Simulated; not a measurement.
# Sn: convergence and cost, part 2 of 2

The task, for Sn: sweep the mixing preconditioner, then test the SCF method.

DFT r2SCAN, scalar-relativistic, plane waves, PAW. The steps go on from the part before.

## (8) SCF method set to broyden

input.yaml reads:

```yaml
crystal:
  lattice:
    - [-1.59075, 1.59075, 2.91565]
    - [1.59075, -1.59075, 2.91565]
    - [1.59075, 1.59075, -2.91565]
  atoms:
    - { symbol: Sn, position: [0.0, 0.0, 0.0] }
basis:
  ecutwfc: 500
kpoints:
  mp_grid: { grid: [18, 18, 18] }
hamiltonian:
  xc: r2scan
scf:
  occupations: { method: gaussian, width: 0.1 }
  mixing: { algorithm: broyden }
  max_iter: 120
  lower_state_search: "off"
  initial_density: { chi_scale: 0, normalization: atom }
output:
  forces: true
  stress: true
  eigenvalues: true
```

The run is started by

```console
$ dft run input.yaml --threads 1 --pin off --max-ram 2560MiB --backend cpu --events-out ev --progress --plain --runs-dir out
```

The log of the run (excerpt; [...] marks lines left out):

```text
Warning: RAYON_NUM_THREADS=1 ignored (pool sized by the plan → 1); use --threads N
[...]
Pseudopotentials: kind: paw
Pseudopotential: Sn, paw, valence charge 14, recommended cutoff 500 eV (meta_gga), Sn.paw
Functional definition: r2SCAN
[...]
Crystal: 1 atoms, lattice volume = 29.512 Å³
Basis set: ecut = 500 eV, 755 PW (Γ), exchange–correlation on 108×108×108 points (64 copies of the dense FFT grid, shifted against one another)
Bands: 11, of which v1, the nominal top of the filled ones, is band 7 counted from 1 (6 counted from 0)
Symmetry: 16 space group operations
Space group: I4/mmm (ITA 139), of the structure as read, at distance tolerance 3.1e-5 Å
k-points: 480 of 5832
[...]
SCF iter   1: F=-6038.356100 eV  HF=-6038.350549 eV  |F-HF|=5.55e-3  |Δ(HF+E_count)|=         —  Δρ=1.15e-2  dr2=3.77e-2  dr2_τ=2.64e-4  ethr=2.66e-4  ⟨swp⟩=1.0  Hψ=40169  notcnv=0
[...]
SCF iter   8: F=-6038.362824 eV  HF=-6038.362824 eV  |F-HF|=8.97e-8  |Δ(HF+E_count)|=   4.57e-7  Δρ=8.82e-6  dr2=1.43e-8  dr2_τ=8.18e-10  ethr=7.14e-10  ⟨swp⟩=6.3  Hψ=24525  notcnv=0
[...]
SCF converged after 8 iterations
Stability not checked: this state was not tested for a lower state beside it, because the mixer in use, unlike msr1, does not test its closes by its own steps (another_mixer; see scf.mixing.algorithm and scf.lower_state_search)
Free energy (F): -6038.362824 eV
[...]
E sigma→0 (E₀):  -6038.361508 eV
Entropy (-TS):   -0.002632 eV (-2.632 meV/atom)
Fermi energy:    9.660780 eV
[...]
--- Forces (eV/Å), atoms counted from 1 ---
  atom   1  Sn    -0.00000000     0.00000000    -0.00000000
[...]
--- Stress (GPa, compression-positive) ---
       -2.378309       0.000000       0.000000
        0.000000      -2.378309       0.000000
        0.000000       0.000000      -3.620341
  P = ⅓ Tr σ = -2.7923 GPa (-27.923 kbar)
--- Band table (eV; the first three rows and the last of 480) ---
  k-point 0: bands = ["-12.7646", "-12.6875", "-12.5910", "-12.5910", "-12.4912", "-1.4765", "15.6977", "17.3340", "17.3340", "20.8193", "21.0662"]
[...]
```

Run time: 44 s. Hardware: 1 thread of Intel Xeon at 2.50GHz (Skylake/Cascade Lake), shared host; peak memory 0.54 GiB.

Result: -6038.3615 eV/atom at zero smearing, pressure -2.79 GPa and no gap on the mesh.

## (9) SCF method set to msr1

input.yaml, as its differences from that of step 8:

```diff
@@ -15,3 +15,3 @@
   occupations: { method: gaussian, width: 0.1 }
-  mixing: { algorithm: broyden }
+  mixing: { algorithm: msr1 }
   max_iter: 120
```

The run is started by

```console
$ dft run input.yaml --threads 1 --pin off --max-ram 2560MiB --backend cpu --events-out ev --progress --plain --runs-dir out
```

The log of the run (excerpt; [...] marks lines left out):

```text
Warning: RAYON_NUM_THREADS=1 ignored (pool sized by the plan → 1); use --threads N
[...]
[... 3 set-up lines as earlier in the session ...]
[...]
Crystal: 1 atoms, lattice volume = 29.512 Å³
Basis set: ecut = 500 eV, 755 PW (Γ), exchange–correlation on 108×108×108 points (64 copies of the dense FFT grid, shifted against one another)
Bands: 11, of which v1, the nominal top of the filled ones, is band 7 counted from 1 (6 counted from 0)
[... 2 set-up lines as earlier in the session ...]
k-points: 480 of 5832
[...]
SCF iter   1: F=-6038.356100 eV  HF=-6038.350549 eV  |F-HF|=5.55e-3  |Δ(HF+E_count)|=         —  Δρ=1.15e-2  dr2=3.77e-2  dr2_τ=2.64e-4  ethr=2.66e-4  ⟨swp⟩=1.0  Hψ=40169  notcnv=0
[...]
SCF iter   6: F=-6038.362824 eV  HF=-6038.362824 eV  |F-HF|=2.26e-9  |Δ(HF+E_count)|=   5.51e-6  Δρ=1.39e-5  dr2=8.79e-8  dr2_τ=1.41e-9  ethr=7.14e-10  ⟨swp⟩=4.6  Hψ=28454  notcnv=0
[...]
SCF converged after 6 iterations
Free energy (F): -6038.362824 eV
[...]
E sigma→0 (E₀):  -6038.361508 eV
Entropy (-TS):   -0.002632 eV (-2.632 meV/atom)
Fermi energy:    9.660913 eV
[...]
--- Forces (eV/Å), atoms counted from 1 ---
  atom   1  Sn     0.00000000     0.00000000     0.00000000
[...]
--- Stress (GPa, compression-positive) ---
       -2.378740      -0.000000      -0.000000
       -0.000000      -2.378740      -0.000000
       -0.000000      -0.000000      -3.620697
  P = ⅓ Tr σ = -2.7927 GPa (-27.927 kbar)
--- Band table (eV; the first three rows and the last of 480) ---
  k-point 0: bands = ["-12.7638", "-12.6867", "-12.5902", "-12.5902", "-12.4904", "-1.4763", "15.6977", "17.3341", "17.3341", "20.8194", "21.0662"]
[...]
```

Run time: 39 s. Hardware: 1 thread of Intel Xeon at 2.50GHz (Skylake/Cascade Lake), shared host; peak memory 0.54 GiB.

Read-out: -6038.3615 eV/atom at zero smearing, pressure -2.79 GPa and no gap on the mesh.

## (10) SCF method: direct-min

input.yaml, as its differences from that of step 9:

```diff
@@ -15,6 +15,3 @@
   occupations: { method: gaussian, width: 0.1 }
-  mixing: { algorithm: msr1 }
-  max_iter: 120
-  lower_state_search: "off"
-  initial_density: { chi_scale: 0, normalization: atom }
+  algorithm: direct_min
 output:
```

The run is started by

```console
$ dft run input.yaml --threads 1 --pin off --max-ram 2560MiB --backend cpu --events-out ev --progress --plain --runs-dir out
```

The log of the run (excerpt; [...] marks lines left out):

```text
Warning: RAYON_NUM_THREADS=1 ignored (pool sized by the plan → 1); use --threads N
[...]
[... 3 set-up lines as earlier in the session ...]
[...]
Crystal: 1 atoms, lattice volume = 29.512 Å³
Basis set: ecut = 500 eV, 755 PW (Γ), exchange–correlation on 108×108×108 points (64 copies of the dense FFT grid, shifted against one another)
Bands: 11, of which v1, the nominal top of the filled ones, is band 7 counted from 1 (6 counted from 0)
[... 2 set-up lines as earlier in the session ...]
k-points: 480 of 5832
[...]
SCF iter   1: F=—  HF=-6038.357099 eV  |F-HF|=—  |Δ(HF+E_count)|=         —  Δρ=4.44e-3  dr2=2.51e-3  dr2_τ=2.12e-4  ethr=1.77e-3  ⟨swp⟩=11.0  Hψ=26404  notcnv=3
[...]
SCF converged after 4 iterations
Stability not checked: this state was not tested for a lower state beside it, because a direct minimisation reached the state, and no test of it is asked (direct_minimisation; see scf.lower_state_search)
Free energy (F): -6038.362824 eV
[...]
E sigma→0 (E₀):  -6038.361508 eV
Entropy (-TS):   -0.002633 eV (-2.633 meV/atom)
Fermi energy:    9.660783 eV
[...]
--- Forces (eV/Å), atoms counted from 1 ---
  atom   1  Sn     0.00000000     0.00000000    -0.00000000
[...]
--- Stress (GPa, compression-positive) ---
       -2.378113      -0.000000      -0.000000
       -0.000000      -2.378113       0.000000
        0.000000      -0.000000      -3.620122
  P = ⅓ Tr σ = -2.7921 GPa (-27.921 kbar)
--- Band table (eV; the first three rows and the last of 480) ---
  k-point 0: bands = ["-12.7643", "-12.6871", "-12.5907", "-12.5907", "-12.4909", "-1.4766", "15.6980", "17.3340", "17.3340", "20.8190", "21.0663"]
[...]
```

It took 74 s on 1 thread of Intel Xeon at 2.50GHz (Skylake/Cascade Lake), shared host; peak memory 0.75 GiB.

Result: -6038.3615 eV/atom at zero smearing, pressure -2.79 GPa and no gap on the mesh.

## (11) SCF method set to davidson

input.yaml, as its differences from that of step 10:

```diff
@@ -15,3 +15,3 @@
   occupations: { method: gaussian, width: 0.1 }
-  algorithm: direct_min
+  eigensolver: { kind: davidson }
 output:
```

The run is started by

```console
$ dft run input.yaml --threads 1 --pin off --max-ram 2560MiB --backend cpu --events-out ev --progress --plain --runs-dir out
```

The log of the run (excerpt; [...] marks lines left out):

```text
Warning: RAYON_NUM_THREADS=1 ignored (pool sized by the plan → 1); use --threads N
[...]
[... 3 set-up lines as earlier in the session ...]
[...]
Crystal: 1 atoms, lattice volume = 29.512 Å³
Basis set: ecut = 500 eV, 755 PW (Γ), exchange–correlation on 108×108×108 points (64 copies of the dense FFT grid, shifted against one another)
Bands: 11, of which v1, the nominal top of the filled ones, is band 7 counted from 1 (6 counted from 0)
[... 2 set-up lines as earlier in the session ...]
k-points: 480 of 5832
[...]
SCF iter   1: F=—  HF=-6038.357099 eV  |F-HF|=—  |Δ(HF+E_count)|=         —  Δρ=4.44e-3  dr2=2.51e-3  dr2_τ=2.12e-4  ethr=1.77e-3  ⟨swp⟩=11.0  Hψ=26404  notcnv=3
[...]
SCF iter   6: F=-6038.362824 eV  HF=-6038.362824 eV  |F-HF|=1.34e-9  |Δ(HF+E_count)|=   7.01e-7  Δρ=1.32e-5  dr2=3.57e-8  dr2_τ=6.70e-10  ethr=2.86e-9  ⟨swp⟩=4.0  Hψ=14074  notcnv=0  defer=2
the search or the solves at the SCF's close seem to have found levels that the self-consistency loop had missed (the run counts 1). By its estimate they hold under 1e-12 electrons; where the run keeps them, the occupations were computed again with them
[...]
SCF converged after 6 iterations
Free energy (F): -6038.362824 eV
[...]
E sigma→0 (E₀):  -6038.361508 eV
Entropy (-TS):   -0.002633 eV (-2.633 meV/atom)
Fermi energy:    9.660772 eV
[...]
--- Forces (eV/Å), atoms counted from 1 ---
  atom   1  Sn    -0.00000000     0.00000000    -0.00000000
[...]
--- Stress (GPa, compression-positive) ---
       -2.378138       0.000000       0.000000
        0.000000      -2.378138       0.000000
       -0.000000      -0.000000      -3.620317
  P = ⅓ Tr σ = -2.7922 GPa (-27.922 kbar)
--- Band table (eV; the first three rows and the last of 480) ---
  k-point 0: bands = ["-12.7642", "-12.6871", "-12.5907", "-12.5907", "-12.4908", "-1.4765", "15.6977", "17.3341", "17.3341", "20.8191", "21.0662"]
[...]
```

Wall time 48 s (1 thread of Intel Xeon at 2.50GHz (Skylake/Cascade Lake), shared host); peak memory 0.49 GiB.

Result: -6038.3615 eV/atom at zero smearing, pressure -2.79 GPa and no gap on the mesh.

## (12) What the SCF method changes

Broyden and MSR1 are mixers and start from plain atomic densities here; direct minimisation and the Davidson eigensolver start from the program's default start, so the two pairs are not like for like.

```csv
SCF method,converged,SCF cycles,energy above the lowest (meV/atom),CPU time
broyden,yes,8,0.00,44 s
msr1,yes,6,0.00,39 s
direct-min,yes,4,0.00,74 s
davidson,yes,6,0.00,48 s
```

CPU times come from a shared host, so they are rough.

Residual dr2 (eV) at cycles 1, 3, 5 and 9:

| SCF method | 1 | 3 | 5 | 9 |
| --- | --- | --- | --- | --- |
| broyden | 3.8e-02 | 4.6e-04 | 2.3e-05 | done |
| msr1 | 3.8e-02 | 3.4e-04 | 2.0e-06 | done |
| direct-min | 2.5e-03 | 2.5e-06 | done | done |
| davidson | 2.5e-03 | 4.2e-05 | 4.0e-07 | done |

## (13) Outcome

This closing draws on all 2 parts.

```
                            quantity                                           value
fewest cycles, mixing preconditioner  6 with none, kerker-dos, ldos and local-kerker
           fewest cycles, SCF method                               4 with direct-min
```

What this shows: The mixing preconditioner leaves the count of cycles at 6. The converged energies agree, as they must where the state is the same. For the SCF method, the fewest cycles, 4, come with direct-min; the most, 8, with broyden. Cycles differ in cost: the least time, 39 s, goes to msr1, and the two pairs had different starts. All converged runs end on the same energy: here the setting changes the path, not the answer.
